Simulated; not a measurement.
## Molecular dynamics of Ca12Sn4H7

input.yaml

```yaml
accuracy: low
crystal:
  lattice:
    - [4.433, -5.6855, 0.0]
    - [4.433, 5.6855, 0.0]
    - [0.0, 0.0, 10.44]
  atoms:
    - { symbol: Ca, position: [0.85519623, 0.05007265, 0.12047963] }
    - { symbol: Ca, position: [0.07847912, 0.92355031, 0.38878082] }
    - { symbol: Ca, position: [0.8685553, 0.59367263, 0.12905164] }
    - { symbol: Ca, position: [0.14910894, 0.43677737, 0.37199453] }
    - { symbol: Ca, position: [0.5614454, 0.81809495, 0.39040552] }
    - { symbol: Ca, position: [0.42632626, 0.19627, 0.14254947] }
    - { symbol: Sn, position: [0.3312943, 0.7262859, 0.10942716] }
    - { symbol: Sn, position: [0.72284981, 0.23976237, 0.38057735] }
    - { symbol: H, position: [0.80015217, 0.82477724, 0.26270513] }
    - { symbol: H, position: [0.84132181, 0.81278344, -0.01897977] }
    - { symbol: H, position: [0.11504457, 0.24823289, 0.18373352] }
    - { symbol: Ca, position: [0.92925808, 0.13413151, 0.63107097] }
    - { symbol: Ca, position: [0.07793446, 0.88695086, 0.85697998] }
    - { symbol: Ca, position: [0.7960306, 0.56768496, 0.61427327] }
    - { symbol: Ca, position: [0.18226606, 0.42690894, 0.87931623] }
    - { symbol: Ca, position: [0.57622254, 0.87775943, 0.858446] }
    - { symbol: Ca, position: [0.4304939, 0.16233687, 0.6118228] }
    - { symbol: Sn, position: [0.27804493, 0.66035712, 0.63429194] }
    - { symbol: Sn, position: [0.69176798, 0.34770082, 0.87789251] }
    - { symbol: H, position: [0.20393706, 0.20189212, 0.4931994] }
    - { symbol: H, position: [0.81272227, 0.83642936, 0.75231594] }
    - { symbol: H, position: [0.81440967, 0.87530429, 0.50624395] }
    - { symbol: H, position: [0.17287929, 0.15043452, 0.75499997] }
basis:
  ecutwfc: 420.0
kpoints:
  mp_grid: { grid: [1, 1, 1] }
hamiltonian:
  xc: pbe
scf:
  occupations: { method: fermi_dirac, width: 0.05 }
  lower_state_search: "off"
md:
  timestep: 0.75
  n_steps: 290
  ensemble: nvt_nose_hoover
  temperature: 650.0
  initial_velocities: maxwell_boltzmann
  seed: 577957
  nose_hoover: { tau: 100.0, chain_length: 1 }
```

Run as:

```bash
$ dft run input.yaml --threads 1 --pin off --max-ram 3072MiB --backend cpu --events-out ev --progress --plain --runs-dir out
```

It goes on from the last frame of an earlier run, with new velocities.

Output, in part (step lines):

```
md step     0: t =     0.00 fs  T =   650.0 K  F+E_penalty+E_count = -46021.99166150 eV  E_kin = 1.848418 eV  conserved = -46020.14324352 eV  (9 SCF iters)
md step     1: t =     0.75 fs  T =   633.9 K  F+E_penalty+E_count = -46021.94590141 eV  E_kin = 1.802759 eV  conserved = -46020.14314318 eV  (7 SCF iters)
md step     2: t =     1.50 fs  T =   614.4 K  F+E_penalty+E_count = -46021.89015777 eV  E_kin = 1.747256 eV  conserved = -46020.14290842 eV  (7 SCF iters)
md step     3: t =     2.25 fs  T =   592.8 K  F+E_penalty+E_count = -46021.82835470 eV  E_kin = 1.685819 eV  conserved = -46020.14255813 eV  (7 SCF iters)
md step     4: t =     3.00 fs  T =   571.1 K  F+E_penalty+E_count = -46021.76611753 eV  E_kin = 1.624025 eV  conserved = -46020.14214639 eV  (7 SCF iters)
md step     5: t =     3.75 fs  T =   551.5 K  F+E_penalty+E_count = -46021.70992592 eV  E_kin = 1.568277 eV  conserved = -46020.14175530 eV  (4 SCF iters)
md step     6: t =     4.50 fs  T =   536.1 K  F+E_penalty+E_count = -46021.66585960 eV  E_kin = 1.524569 eV  conserved = -46020.14147420 eV  (3 SCF iters)
md step     7: t =     5.25 fs  T =   526.5 K  F+E_penalty+E_count = -46021.63824153 eV  E_kin = 1.497157 eV  conserved = -46020.14137340 eV  (3 SCF iters)
[... lines left out ...]
md step   290: t =   217.50 fs  T =   612.6 K  F+E_penalty+E_count = -46021.30752761 eV  E_kin = 1.742130 eV  conserved = -46020.14178490 eV  (7 SCF iters)
```

The steps, from the saved trajectory:

```json
{"time (fs)": "0.0", "T (K)": "650", "potential energy less start (eV)": "0.000", "conserved less start (meV/atom)": "0.00"}
{"time (fs)": "6.8", "T (K)": "525", "potential energy less start (eV)": "0.356", "conserved less start (meV/atom)": "0.06"}
{"time (fs)": "13.5", "T (K)": "542", "potential energy less start (eV)": "0.311", "conserved less start (meV/atom)": "0.03"}
{"time (fs)": "20.2", "T (K)": "506", "potential energy less start (eV)": "0.418", "conserved less start (meV/atom)": "0.03"}
{"time (fs)": "27.0", "T (K)": "497", "potential energy less start (eV)": "0.453", "conserved less start (meV/atom)": "0.03"}
{"time (fs)": "33.8", "T (K)": "466", "potential energy less start (eV)": "0.552", "conserved less start (meV/atom)": "0.04"}
{"time (fs)": "40.5", "T (K)": "556", "potential energy less start (eV)": "0.307", "conserved less start (meV/atom)": "0.01"}
{"time (fs)": "47.2", "T (K)": "603", "potential energy less start (eV)": "0.195", "conserved less start (meV/atom)": "0.01"}
{"time (fs)": "54.0", "T (K)": "435", "potential energy less start (eV)": "0.693", "conserved less start (meV/atom)": "0.08"}
{"time (fs)": "60.8", "T (K)": "601", "potential energy less start (eV)": "0.240", "conserved less start (meV/atom)": "0.01"}
{"time (fs)": "67.5", "T (K)": "693", "potential energy less start (eV)": "0.007", "conserved less start (meV/atom)": "0.01"}
{"time (fs)": "74.2", "T (K)": "567", "potential energy less start (eV)": "0.394", "conserved less start (meV/atom)": "0.07"}
{"time (fs)": "81.0", "T (K)": "621", "potential energy less start (eV)": "0.268", "conserved less start (meV/atom)": "0.04"}
{"time (fs)": "87.8", "T (K)": "604", "potential energy less start (eV)": "0.346", "conserved less start (meV/atom)": "0.04"}
{"time (fs)": "94.5", "T (K)": "572", "potential energy less start (eV)": "0.466", "conserved less start (meV/atom)": "0.08"}
{"time (fs)": "101.2", "T (K)": "749", "potential energy less start (eV)": "-0.004", "conserved less start (meV/atom)": "0.00"}
{"time (fs)": "108.0", "T (K)": "653", "potential energy less start (eV)": "0.306", "conserved less start (meV/atom)": "0.08"}
{"time (fs)": "114.8", "T (K)": "682", "potential energy less start (eV)": "0.255", "conserved less start (meV/atom)": "0.04"}
{"time (fs)": "121.5", "T (K)": "805", "potential energy less start (eV)": "-0.060", "conserved less start (meV/atom)": "0.04"}
{"time (fs)": "128.2", "T (K)": "809", "potential energy less start (eV)": "-0.036", "conserved less start (meV/atom)": "0.02"}
{"time (fs)": "135.0", "T (K)": "771", "potential energy less start (eV)": "0.098", "conserved less start (meV/atom)": "0.06"}
{"time (fs)": "141.8", "T (K)": "873", "potential energy less start (eV)": "-0.167", "conserved less start (meV/atom)": "0.03"}
{"time (fs)": "148.5", "T (K)": "745", "potential energy less start (eV)": "0.217", "conserved less start (meV/atom)": "0.07"}
{"time (fs)": "155.2", "T (K)": "716", "potential energy less start (eV)": "0.310", "conserved less start (meV/atom)": "0.05"}
{"time (fs)": "162.0", "T (K)": "630", "potential energy less start (eV)": "0.567", "conserved less start (meV/atom)": "0.07"}
{"time (fs)": "168.8", "T (K)": "599", "potential energy less start (eV)": "0.664", "conserved less start (meV/atom)": "0.06"}
{"time (fs)": "175.5", "T (K)": "683", "potential energy less start (eV)": "0.434", "conserved less start (meV/atom)": "0.05"}
{"time (fs)": "182.2", "T (K)": "690", "potential energy less start (eV)": "0.428", "conserved less start (meV/atom)": "0.07"}
{"time (fs)": "189.0", "T (K)": "702", "potential energy less start (eV)": "0.404", "conserved less start (meV/atom)": "0.06"}
{"time (fs)": "195.8", "T (K)": "686", "potential energy less start (eV)": "0.459", "conserved less start (meV/atom)": "0.05"}
{"time (fs)": "202.5", "T (K)": "724", "potential energy less start (eV)": "0.357", "conserved less start (meV/atom)": "0.07"}
{"time (fs)": "209.2", "T (K)": "769", "potential energy less start (eV)": "0.235", "conserved less start (meV/atom)": "0.02"}
{"time (fs)": "216.0", "T (K)": "616", "potential energy less start (eV)": "0.674", "conserved less start (meV/atom)": "0.07"}
```

All steps were run. The conserved energy stayed within 0.1 meV per atom of its start (net change 0.063 meV per atom), so the integration is sound. The mean temperature of the second half is 10 % above the set value. A run of 0.22 ps of so small a system gives no equilibrium averages. Limits of this set-up: coarse k mesh, odd electron count without spin, low accuracy level.

Mean squared displacements from the first frame to the last, about the centre of mass: Ca 0.22 Å², Sn 0.42 Å², H 0.76 Å².

Last frame:

```xyz
23
Lattice="4.4330 -5.6855 0.0000 4.4330 5.6855 0.0000 0.0000 0.0000 10.4400" Properties=species:S:1:pos:R:3
Ca 4.214 -4.509 1.324
Ca 4.507 4.684 3.664
Ca 6.024 -1.384 1.476
Ca 2.766 1.459 3.953
Ca 6.285 1.619 4.132
Ca 2.567 -1.572 1.146
Sn 4.302 2.550 1.418
Sn 4.454 -2.180 3.999
H 7.338 0.005 2.643
H 7.119 -0.161 -0.205
H 1.611 -0.079 2.849
Ca 4.285 -4.771 6.751
Ca 4.299 4.324 9.094
Ca 6.371 -1.891 6.374
Ca 2.497 1.463 9.092
Ca 5.955 0.969 9.087
Ca 2.825 -1.577 6.589
Sn 4.701 2.629 6.454
Sn 4.480 -2.595 8.976
H 1.842 0.249 5.855
H 7.050 -0.057 7.724
H 7.391 -0.063 5.246
H 1.625 -0.330 9.521
```

Time of the run: 11 min on 1 thread of Arm Neoverse V2, with other jobs on the host, peak memory 0.59 GiB.
